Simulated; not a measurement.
# BiPbCl5: a closer look at a trial structure, part 2 of 2

The task, for BiPbCl5: compute bands, density of states and charges and locate the band edges and the effective masses.

DFT PBE, scalar-relativistic, plane waves, PAW. The steps go on from the part before.

## Step 4: Summary of results

This closing draws on all 2 parts.

```
     quantity                                    value
          gap            3.23 eV, indirect on the path
Bader charges  Bi +1.66, Pb +1.27, Cl -0.61 to -0.53 e
```

Of the projected weight, the top eV of the valence band is Cl 3p (95 %), and the lowest eV of the conduction band Bi 6p (57 %) and Cl 3p (23 %). By Bader's charges (1.7 e at most) the bonding is polar. These runs have no spin-orbit coupling; with Bi, Pb it would split and shift bands.

Timing: 4 of the runs behind this (inputs of 7 atoms; 1 unconverged or failed) lasted 65 s to 5.1 min of wall time each, on one thread of Arm Neoverse V2. The hosts were shared with other jobs. The program was a development build.
